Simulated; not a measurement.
# Ionisation energy and size from Tb⁺ to Lu⁺

Aim: how ionisation energy and size change along these elements, and how far this level of theory lands from NIST. Each species and its ion are run in their NIST ground configurations.

The numbers are computed with a radial shooting solver on a logarithmic mesh, Libxc functionals (Dirac Kohn-Sham, LDA (Slater exchange, Perdew-Wang correlation), spin-unpolarised, spherical densities, finite nucleus; open shells fill j = l - 1/2 first), except any that are marked as measured or tabulated.

## 1. The system

| Item | Value |
| --- | --- |
| species | Tb⁺, Dy⁺, Ho⁺, Er⁺, Tm⁺, Yb⁺, Lu⁺ |
| runs | 14, each species and its next ion |

## 2. Tb⁺, [Xe] 4f9 6s1

Input:

```text
Z 65
configuration [Xe] 4f9 6s1
relativity Dirac
functional lda,pw
spin unpolarised
j_filling energy
nucleus finite rms 5.06 fm
c 137.035999084
```

## 3. Tb²⁺, [Xe] 4f9

Settings, as their differences from step 2:

```diff
@@ -1,3 +1,3 @@
 Z 65
-configuration [Xe] 4f9 6s1
+configuration [Xe] 4f9
 relativity Dirac
```

## 4. Dy⁺, [Xe] 4f10 6s1

Input:

```text
Z 66
configuration [Xe] 4f10 6s1
relativity Dirac
functional lda,pw
spin unpolarised
j_filling energy
nucleus finite rms 5.2218 fm
c 137.035999084
```

## 5. Dy²⁺, [Xe] 4f10

Settings, as their differences from step 4:

```diff
@@ -1,3 +1,3 @@
 Z 66
-configuration [Xe] 4f10 6s1
+configuration [Xe] 4f10
 relativity Dirac
```

## 6. Ho⁺, [Xe] 4f11 6s1

Input:

```text
Z 67
configuration [Xe] 4f11 6s1
relativity Dirac
functional lda,pw
spin unpolarised
j_filling energy
nucleus finite rms 5.2022 fm
c 137.035999084
```

## 7. Ho²⁺, [Xe] 4f11

Settings, as their differences from step 6:

```diff
@@ -1,3 +1,3 @@
 Z 67
-configuration [Xe] 4f11 6s1
+configuration [Xe] 4f11
 relativity Dirac
```

## 8. Er⁺, [Xe] 4f12 6s1

Input:

```text
Z 68
configuration [Xe] 4f12 6s1
relativity Dirac
functional lda,pw
spin unpolarised
j_filling energy
nucleus finite rms 5.2516 fm
c 137.035999084
```

## 9. Er²⁺, [Xe] 4f12

Settings, as their differences from step 8:

```diff
@@ -1,3 +1,3 @@
 Z 68
-configuration [Xe] 4f12 6s1
+configuration [Xe] 4f12
 relativity Dirac
```

## 10. Tm⁺, [Xe] 4f13 6s1

Input:

```text
Z 69
configuration [Xe] 4f13 6s1
relativity Dirac
functional lda,pw
spin unpolarised
j_filling energy
nucleus finite rms 5.2256 fm
c 137.035999084
```

## 11. Tm²⁺, [Xe] 4f13

Settings, as their differences from step 10:

```diff
@@ -1,3 +1,3 @@
 Z 69
-configuration [Xe] 4f13 6s1
+configuration [Xe] 4f13
 relativity Dirac
```

## 12. Yb⁺, [Xe] 4f14 6s1

Input:

```text
Z 70
configuration [Xe] 4f14 6s1
relativity Dirac
functional lda,pw
spin unpolarised
j_filling energy
nucleus finite rms 5.3108 fm
c 137.035999084
```

## 13. Yb²⁺, [Xe] 4f14

Settings, as their differences from step 12:

```diff
@@ -1,3 +1,3 @@
 Z 70
-configuration [Xe] 4f14 6s1
+configuration [Xe] 4f14
 relativity Dirac
```

## 14. Lu⁺, [Xe] 4f14 6s2

Input:

```text
Z 71
configuration [Xe] 4f14 6s2
relativity Dirac
functional lda,pw
spin unpolarised
j_filling energy
nucleus finite rms 5.37 fm
c 137.035999084
```

## 15. Lu²⁺, [Xe] 4f14 6s1

Settings, as their differences from step 14:

```diff
@@ -1,3 +1,3 @@
 Z 71
-configuration [Xe] 4f14 6s2
+configuration [Xe] 4f14 6s1
 relativity Dirac
```

Before running it: what results should come out? Wanted: for each run, species; configuration; Δ-SCF; NIST; −ε(HOMO); its level; widest level; its <r>.

As calculated:

| species | configuration | Δ-SCF (eV) | NIST (eV) | −ε(HOMO) (eV) | its level | widest level | its <r> (bohr) |
| --- | --- | --- | --- | --- | --- | --- | --- |
| Tb⁺ | [Xe] 4f9 6s1 | 11.720 | 11.51 (semi-emp.) | 8.997 | 6s1/2 | 6s1/2 | 3.72 |
| Dy⁺ | [Xe] 4f10 6s1 | 11.867 | 11.65 (semi-emp.) | 9.107 | 6s1/2 | 6s1/2 | 3.67 |
| Ho⁺ | [Xe] 4f11 6s1 | 12.013 | 11.78 (semi-emp.) | 9.217 | 6s1/2 | 6s1/2 | 3.63 |
| Er⁺ | [Xe] 4f12 6s1 | 12.160 | 11.92 (semi-emp.) | 9.328 | 6s1/2 | 6s1/2 | 3.58 |
| Tm⁺ | [Xe] 4f13 6s1 | 12.309 | 12.07 (semi-emp.) | 9.439 | 6s1/2 | 6s1/2 | 3.54 |
| Yb⁺ | [Xe] 4f14 6s1 | 12.458 | 12.179 (exp.) | 9.472 | 4f7/2 | 6s1/2 | 3.50 |
| Lu⁺ | [Xe] 4f14 6s2 | 14.561 | 14.13 (semi-emp.) | 11.280 | 6s1/2 | 6s1/2 | 3.24 |

**Reading.** Reference values: NIST Atomic Spectra Database (exp. measured, semi-emp. semi-empirical, theory a theoretical value adopted there). By these runs, which need not match the measured order, Lu⁺ holds its electron most tightly (14.561 eV) and Tb⁺ least (11.720 eV); the widest outer orbital is the 6s1/2 of Tb⁺. The Δ-SCF values miss the measured or semi-empirical entries by +2.2 % in the signed mean; the largest miss is +3.0 % (Lu⁺). For Yb⁺ the highest level isn't the widest one, so −ε(HOMO) and <r> belong to different orbitals, and Δ-SCF follows the ion's typed configuration. Spin polarisation and multiplet splitting are left out, so open shells lie too high by an amount that depends on their filling.

**Sources of the measured values.**

From NIST Atomic Spectra Database: ionisation energy of Yb⁺ 12.1792 eV.

Cost: 14 timed runs behind this took 0.16 to 0.24 s of wall time each (median 0.19 s), on one thread (processor not recorded).
